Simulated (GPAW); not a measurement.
# TaRh3 (Pm-3m) in GPAW: convergence with k mesh

Aim: find how far k mesh must go before the results for TaRh3 settle, at PBEsol. This setting moves, with any that are tied to it; all else stays.

All numbers are computed with GPAW 26.7.0; they aren't measurements. Logs are shortened: lines on timing, memory, paths and dates and some standing lists are left out, and cuts for length are marked. The log counts tension as positive stress, the text compression.

## (1) The crystal as given

The structure is cubic, space group Pm-3m (No. 221). The conventional cell has a = 3.860 Å, b = 3.860 Å, c = 3.860 Å, α = 90.00°, β = 90.00°, γ = 90.00°. Around Ta (site symmetry m-3m) lie 12 Rh at 2.73 Å. Around Rh (site symmetry 4/mmm) lie 4 Ta at 2.73 Å and 8 Rh at 2.73 Å.

## (2) With k mesh 2 × 2 × 2

The input, run.py:

```python
from ase import Atoms
from ase.dft.bandgap import bandgap
from ase.io import write
from ase.units import GPa
from gpaw import GPAW, PW, setup_paths

setup_paths.insert(0, '.')

atoms = Atoms(['Ta', 'Rh', 'Rh', 'Rh'],
              cell=[[3.86, 0.0, 0.0],
                    [0.0, 3.86, 0.0],
                    [0.0, 0.0, 3.86]],
              scaled_positions=[[0.0, 0.0, 0.0],
                                [0.5, 0.5, 0.0],
                                [0.5, 0.0, 0.5],
                                [0.0, 0.5, 0.5]],
              pbc=True)

calc = GPAW(mode=PW(600),
            xc='PBEsol',
            kpts={'size': (2, 2, 2), 'gamma': True},
            occupations={'name': 'fermi-dirac', 'width': 0.05},
            nbands=51,
            convergence={'density': 1e-05, 'energy': 1e-05},
            maxiter=100,
            txt='gpaw.txt')
atoms.calc = calc
energy = atoms.get_potential_energy()
forces = atoms.get_forces()
stress = atoms.get_stress()
calc.write('gs.gpw')
write('result.traj', atoms)
print(f'Energy: {energy:.6f} eV')
print('Forces (eV/A):')
print(forces.round(4))
print('Stress (GPa):', (stress / GPa).round(3))
print('Fermi level:', round(calc.get_fermi_level(), 4), 'eV')
print(f'Gap: {bandgap(calc)[0]:.4f} eV, direct: {bandgap(calc, direct=True)[0]:.4f} eV')
```

Potentials or basis: PAW data sets generated in the run's folder for this functional, pw.

Launch:

```
$ gpaw-setup -f PBEsol Rh Ta
$ OMP_NUM_THREADS=1 python run.py
```

It took 12 s on 1 thread of Intel Xeon 6975P-C (Granite Rapids), shared host; peak memory 0.18 GiB.

Results:

```yaml
Free_energy: -36.8514 eV
Pressure: 1.1 GPa
Band_gap_on_the_k_mesh: none (metal or under the smearing width)
```

## (3) With k mesh 3 × 3 × 3

run.py, as its differences from that of step 2:

```diff
@@ -20,3 +20,3 @@
             xc='PBEsol',
-            kpts={'size': (2, 2, 2), 'gamma': True},
+            kpts={'size': (3, 3, 3), 'gamma': True},
             occupations={'name': 'fermi-dirac', 'width': 0.05},
```

Potentials or basis: PAW data sets generated in the run's folder for this functional, pw.

Launch:

```
$ gpaw-setup -f PBEsol Rh Ta
$ OMP_NUM_THREADS=1 python run.py
```

It took 11 s on 1 thread of Intel Xeon 6975P-C (Granite Rapids), shared host; peak memory 0.18 GiB.

What came out:

- Free energy: -37.5609 eV
- Pressure: -0.8 GPa
- Band gap on the k mesh: none (metal or under the smearing width)

## (4) With k mesh 4 × 4 × 4

run.py, as its differences from that of step 3:

```diff
@@ -20,3 +20,3 @@
             xc='PBEsol',
-            kpts={'size': (3, 3, 3), 'gamma': True},
+            kpts={'size': (4, 4, 4), 'gamma': True},
             occupations={'name': 'fermi-dirac', 'width': 0.05},
```

Launch:

```
$ gpaw-setup -f PBEsol Rh Ta
$ OMP_NUM_THREADS=1 python run.py
```

It took 18 s on 1 thread of Intel Xeon 6975P-C (Granite Rapids), shared host; peak memory 0.18 GiB.

Results (log left out):

```
Free energy            : -37.6064 eV
Pressure               : -1.5 GPa
Band gap on the k mesh : none (metal or under the smearing width)
```

## (5) With k mesh 5 × 5 × 5

run.py, as its differences from that of step 4:

```diff
@@ -20,3 +20,3 @@
             xc='PBEsol',
-            kpts={'size': (4, 4, 4), 'gamma': True},
+            kpts={'size': (5, 5, 5), 'gamma': True},
             occupations={'name': 'fermi-dirac', 'width': 0.05},
```

Launch:

```
$ gpaw-setup -f PBEsol Rh Ta
$ OMP_NUM_THREADS=1 python run.py
```

Wall time 18 s (1 thread of Intel Xeon 6975P-C (Granite Rapids), shared host); peak memory 0.19 GiB.

It converged, with:

| Quantity | Value |
| --- | --- |
| Free energy | -37.5308 eV |
| Pressure | -1.0 GPa |
| Band gap on the k mesh | none (metal or under the smearing width) |

## (6) With k mesh 6 × 6 × 6

run.py, as its differences from that of step 5:

```diff
@@ -20,3 +20,3 @@
             xc='PBEsol',
-            kpts={'size': (5, 5, 5), 'gamma': True},
+            kpts={'size': (6, 6, 6), 'gamma': True},
             occupations={'name': 'fermi-dirac', 'width': 0.05},
```

Potentials or basis: PAW data sets generated in the run's folder for this functional, pw.

Launch:

```
$ gpaw-setup -f PBEsol Rh Ta
$ OMP_NUM_THREADS=1 python run.py
```

It took 29 s on 1 thread of Intel Xeon 6975P-C (Granite Rapids), shared host; peak memory 0.21 GiB.

Results (log left out):

- Free energy: -37.5630 eV
- Pressure: -1.2 GPa
- Band gap on the k mesh: none (metal or under the smearing width)

## (7) With k mesh 8 × 8 × 8

run.py, as its differences from that of step 6:

```diff
@@ -20,3 +20,3 @@
             xc='PBEsol',
-            kpts={'size': (6, 6, 6), 'gamma': True},
+            kpts={'size': (8, 8, 8), 'gamma': True},
             occupations={'name': 'fermi-dirac', 'width': 0.05},
```

Launch:

```
$ gpaw-setup -f PBEsol Rh Ta
$ OMP_NUM_THREADS=1 python run.py
```

Run time: 48 s. Hardware: 1 thread of Intel Xeon 6975P-C (Granite Rapids), shared host; peak memory 0.23 GiB.

It converged, with:

```yaml
Free_energy: -37.5593 eV
Pressure: -1.3 GPa
Band_gap_on_the_k_mesh: none (metal or under the smearing width)
```

## (8) With k mesh 9 × 9 × 9

run.py, as its differences from that of step 7:

```diff
@@ -20,3 +20,3 @@
             xc='PBEsol',
-            kpts={'size': (8, 8, 8), 'gamma': True},
+            kpts={'size': (9, 9, 9), 'gamma': True},
             occupations={'name': 'fermi-dirac', 'width': 0.05},
```

Potentials or basis: PAW data sets generated in the run's folder for this functional, pw.

Launch:

```
$ gpaw-setup -f PBEsol Rh Ta
$ OMP_NUM_THREADS=1 python run.py
```

gpaw.txt:

```text
__  _  _
 | _ |_)|_||  |
 |__||  | ||/\| - 26.7.0

Input parameters:
  mode=PW(ecut=600.0),
  convergence={'density': 1e-05, 'energy': 1e-05},
  kpts=MonkhorstPack(size=(9, 9, 9), gamma=True),
  maxiter=100,
  nbands=51,
  occupations=Occupations(name='fermi-dirac', width=0.05),
  xc=XC(name='PBEsol')

Diagonalizing LCAO Hamiltonian
Converting LCAO to pw mode
   .--------.
  /|        |
 * |        |
 | |        |
 |Rh        |
 | .-Rh-----.
 |/   Rh   /
 Ta-------*

Atoms  # Å, Bohr magnetons
|   | symbol |        x |        y |        z |    initial magnetic moments |
|---|--------|----------|----------|----------|-----------------------------|
| 0 |     Ta | 0.000000 | 0.000000 | 0.000000 | ( 0.0000,  0.0000,  0.0000) |
| 1 |     Rh | 1.930000 | 1.930000 | 0.000000 | ( 0.0000,  0.0000,  0.0000) |
| 2 |     Rh | 1.930000 | 0.000000 | 1.930000 | ( 0.0000,  0.0000,  0.0000) |
| 3 |     Rh | 0.000000 | 1.930000 | 1.930000 | ( 0.0000,  0.0000,  0.0000) |

Unit cell  # Å
| periodic |        x |        y |        z |  lengths |    angles |
|----------|----------|----------|----------|----------|-----------|
|      yes | 3.860000 | 0.000000 | 0.000000 | 3.860000 | 90.000000 |
|      yes | 0.000000 | 3.860000 | 0.000000 | 3.860000 | 90.000000 |
|      yes | 0.000000 | 0.000000 | 3.860000 | 3.860000 | 90.000000 |

Number of symmetries: 48
Symmetry operations  # r_c * U_cc + t_c -> r_c
|    | kind |            matrix            |
|----|------|------------------------------|
|  0 |  E   |  1, 0, 0,  0, 1, 0,  0, 0, 1 |
|  1 |  σ   |  1, 0, 0,  0, 1, 0,  0, 0,-1 |
|  2 |  σ   |  1, 0, 0,  0, 0, 1,  0, 1, 0 |
|  3 |  C4  |  1, 0, 0,  0, 0, 1,  0,-1, 0 |
|  4 |  C4  |  1, 0, 0,  0, 0,-1,  0, 1, 0 |
|  5 |  σ   |  1, 0, 0,  0, 0,-1,  0,-1, 0 |
|  6 |  σ   |  1, 0, 0,  0,-1, 0,  0, 0, 1 |
|  7 |  C2  |  1, 0, 0,  0,-1, 0,  0, 0,-1 |
|  8 |  σ   |  0, 1, 0,  1, 0, 0,  0, 0, 1 |
|  9 |  C2  |  0, 1, 0,  1, 0, 0,  0, 0,-1 |
| 10 |  C3  |  0, 1, 0,  0, 0, 1,  1, 0, 0 |
| 11 |  S6  |  0, 1, 0,  0, 0, 1, -1, 0, 0 |
| 12 |  S6  |  0, 1, 0,  0, 0,-1,  1, 0, 0 |
| 13 |  C3  |  0, 1, 0,  0, 0,-1, -1, 0, 0 |
| 14 |  C4  |  0, 1, 0, -1, 0, 0,  0, 0, 1 |
| 15 |  S4  |  0, 1, 0, -1, 0, 0,  0, 0,-1 |
| 16 |  C3  |  0, 0, 1,  1, 0, 0,  0, 1, 0 |
| 17 |  S6  |  0, 0, 1,  1, 0, 0,  0,-1, 0 |
| 18 |  σ   |  0, 0, 1,  0, 1, 0,  1, 0, 0 |
| 19 |  C4  |  0, 0, 1,  0, 1, 0, -1, 0, 0 |
| 20 |  C2  |  0, 0, 1,  0,-1, 0,  1, 0, 0 |
| 21 |  S4  |  0, 0, 1,  0,-1, 0, -1, 0, 0 |
| 22 |  S6  |  0, 0, 1, -1, 0, 0,  0, 1, 0 |
| 23 |  C3  |  0, 0, 1, -1, 0, 0,  0,-1, 0 |
| 24 |  S6  |  0, 0,-1,  1, 0, 0,  0, 1, 0 |
| 25 |  C3  |  0, 0,-1,  1, 0, 0,  0,-1, 0 |
| 26 |  C4  |  0, 0,-1,  0, 1, 0,  1, 0, 0 |
| 27 |  σ   |  0, 0,-1,  0, 1, 0, -1, 0, 0 |
| 28 |  S4  |  0, 0,-1,  0,-1, 0,  1, 0, 0 |
| 29 |  C2  |  0, 0,-1,  0,-1, 0, -1, 0, 0 |
| 30 |  C3  |  0, 0,-1, -1, 0, 0,  0, 1, 0 |
| 31 |  S6  |  0, 0,-1, -1, 0, 0,  0,-1, 0 |
| 32 |  C4  |  0,-1, 0,  1, 0, 0,  0, 0, 1 |
| 33 |  S4  |  0,-1, 0,  1, 0, 0,  0, 0,-1 |
| 34 |  S6  |  0,-1, 0,  0, 0, 1,  1, 0, 0 |
| 35 |  C3  |  0,-1, 0,  0, 0, 1, -1, 0, 0 |
| 36 |  C3  |  0,-1, 0,  0, 0,-1,  1, 0, 0 |
| 37 |  S6  |  0,-1, 0,  0, 0,-1, -1, 0, 0 |
| 38 |  σ   |  0,-1, 0, -1, 0, 0,  0, 0, 1 |
| 39 |  C2  |  0,-1, 0, -1, 0, 0,  0, 0,-1 |
| 40 |  σ   | -1, 0, 0,  0, 1, 0,  0, 0, 1 |
| 41 |  C2  | -1, 0, 0,  0, 1, 0,  0, 0,-1 |
| 42 |  C2  | -1, 0, 0,  0, 0, 1,  0, 1, 0 |
| 43 |  S4  | -1, 0, 0,  0, 0, 1,  0,-1, 0 |
| 44 |  S4  | -1, 0, 0,  0, 0,-1,  0, 1, 0 |
[... 67 lines left out ...]
    |   5s |  2.000 |     -72.818 |    1.365 |
    |   6s |  2.000 |      -5.457 |    1.365 |
    |   5p |  6.000 |     -39.444 |    1.349 |
    |   6p |  0.000 |      -1.369 |    1.349 |
    |   5d |  3.000 |      -3.632 |    1.307 |
    |    d |        |      23.579 |    1.307 |

    Using partial waves for Ta as LCAO basis

  Rh:
    name:    Rhodium
    Z:       45.0
    valence: 15
    core:    30
    charge:  0.0  # [|e|]
    compensation charges:
      type: gauss
      rc: 0.38  # [Å]
      lmax: 2
    cutoffs:
      filter: 2.48  # [Å]
      core: 2.35  # [Å]
    projectors
    | kind |    occ | energy [eV] | rcut [Å] |
    |------|--------|-------------|----------|
    |   5s |  1.000 |      -4.322 |    1.270 |
    |   4p |  6.000 |     -50.387 |    1.381 |
    |   5p |  0.000 |      -0.797 |    1.381 |
    |   4d |  8.000 |      -5.955 |    1.244 |
    |    s |        |      22.889 |    1.270 |
    |    d |        |      21.257 |    1.244 |

    Using partial waves for Rh as LCAO basis

Reference energy: -814255.124647  # eV

eigensolver:
  PPCG
  Converge bands: occupied
  niter=2

density mixing:
  MSR1-Mixer
  Pratt-step length: 0.05
  Maximum mixing coefficient: 0.75
  Old densities: 10
  SVD Regularization: 0.005
  Good broyden scale: 1.0
  Trust region scale: 1.0
  Backstep threshold: 4.0
  History deletion threshold: 6.0
  Fourier metric: weight=20.0, sigma=0.015

occupation numbers:
  Fermi-Dirac:
    width: 0.0500  # eV

poisson solver:
  ecut: 4800.0  # eV

xc functional:
  name: PBEsol with 2 nearest neighbor stencil

convergence criteria:
- Maximum integral of absolute [dens]ity change: 1e-05 electrons / valence electron
- Maximum [total energy] change in last 3 cyles: 1e-05 eV / valence electron
- Maximum integral of absolute [eigenst]ate change: 4e-08 eV^2 / valence electron
maximum number of iterations: 100

SCF iterations
|iter     | |      energy | eigst |  dens |
|---------|-|-------------|-------|-------|
|iter:   1| |  -39.895429 | +0.36 |       |
|iter:   2| |  -39.471030 | -1.72 | -1.11 |
|iter:   3| |  -37.961703 | -1.07 | -1.13 |
|iter:   4| |  -37.824572 | -2.09 | -1.58 |
|iter:   5| |  -37.559607 | -2.56 | -1.61 |
|iter:   6| |  -37.558722 | -3.04 | -2.27 |
|iter:   7| |  -37.559760 | -3.99 | -2.82 |
|iter:   8| |  -37.559926 | -4.81 | -3.65 |
|iter:   9| |  -37.559950c| -5.40 | -3.99 |
|iter:  10| |  -37.559954c| -6.03 | -4.47 |
|iter:  11| |  -37.559954c| -6.86 | -5.58c|
|iter:  12| |  -37.559954c| -7.60c| -5.71c|

Converged in 12 steps
Energy contributions relative to reference atoms: (reference = -814255.124647)

Energy contributions:
  Kinetic:         -11.547392
  Coulomb:           1.643265
  Zero:             -0.297238
  External:          0.000000
  Xc:              -27.350998
  Entropy:          -0.015184
  Spinorbit:         0.000000
  ----------------------------
  Free energy:     -37.567546
  Extrapolated:    -37.559954

dipole moment: (-25.668542, -25.668542, -25.668542)  # |e|*Ang

Fermi level: 12.265
Eigenvalues  # (at kpt = [0.000, 0.000, 0.000])
| band index |      eig [eV] | occ [0-2] |
|------------|---------------|-----------|
|          0 |       -55.883 |     2.000 |
|        ... |               |           |
|         17 |         6.713 |     2.000 |
|         18 |         6.713 |     2.000 |
|         19 |         6.713 |     2.000 |
|         20 |         9.709 |     2.000 |
|         21 |         9.709 |     2.000 |
|         22 |         9.709 |     2.000 |
[... 8 lines left out ...]
|         31 |        15.572 |     0.000 |
|         32 |        15.572 |     0.000 |
|        ... |               |           |
|         50 |        34.774 |     0.000 |

No gap
No difference between direct/indirect transitions

Forces  # eV/Ang
|        x |        y |        z |
|----------|----------|----------|
| -0.00000 | -0.00000 | -0.00000 |  # Ta   0
| -0.00000 | -0.00000 | -0.00000 |  # Rh   1
| -0.00000 | -0.00000 | -0.00000 |  # Rh   2
| -0.00000 | -0.00000 | -0.00000 |  # Rh   3

Stress tensor  # eV/Ang^3
|        x |        y |        z |
|----------|----------|----------|
| 0.008095 | 0.000000 | 0.000000 |
| 0.000000 | 0.008095 | 0.000000 |
| 0.000000 | 0.000000 | 0.008095 |

# Writing to gs.gpw (mode='')
```

Run time: 45 s. Hardware: 1 thread of Intel Xeon 6975P-C (Granite Rapids), shared host; peak memory 0.23 GiB.

Results:

- Free energy: -37.5675 eV
- Pressure: -1.3 GPa
- Band gap on the k mesh: none (metal or under the smearing width)

## (9) Result

```csv
k mesh,"energy less the tightest run, at zero smearing (meV/atom)",pressure (GPa),SCF cycles,CPU time (s),peak memory (GiB)
2 × 2 × 2,190.22,1.13,14,12,0.18
3 × 3 × 3,7.72,-0.76,13,11,0.18
4 × 4 × 4,-8.91,-1.48,12,18,0.18
5 × 5 × 5,11.07,-1.05,12,18,0.19
6 × 6 × 6,1.73,-1.25,12,29,0.21
8 × 8 × 8,2.18,-1.33,12,48,0.23
9 × 9 × 9,0.00,-1.30,12,45,0.23
```

Against the tightest run, the pressure stays within 0.1 GPa from 6 × 6 × 6 on. Not settled before the last step: the energy (to 1 meV/atom). Meshes of other sizes hit other points, so gaps and Fermi surfaces needn't settle smoothly. The tightest run that finished is the yardstick and may itself not be fully converged.
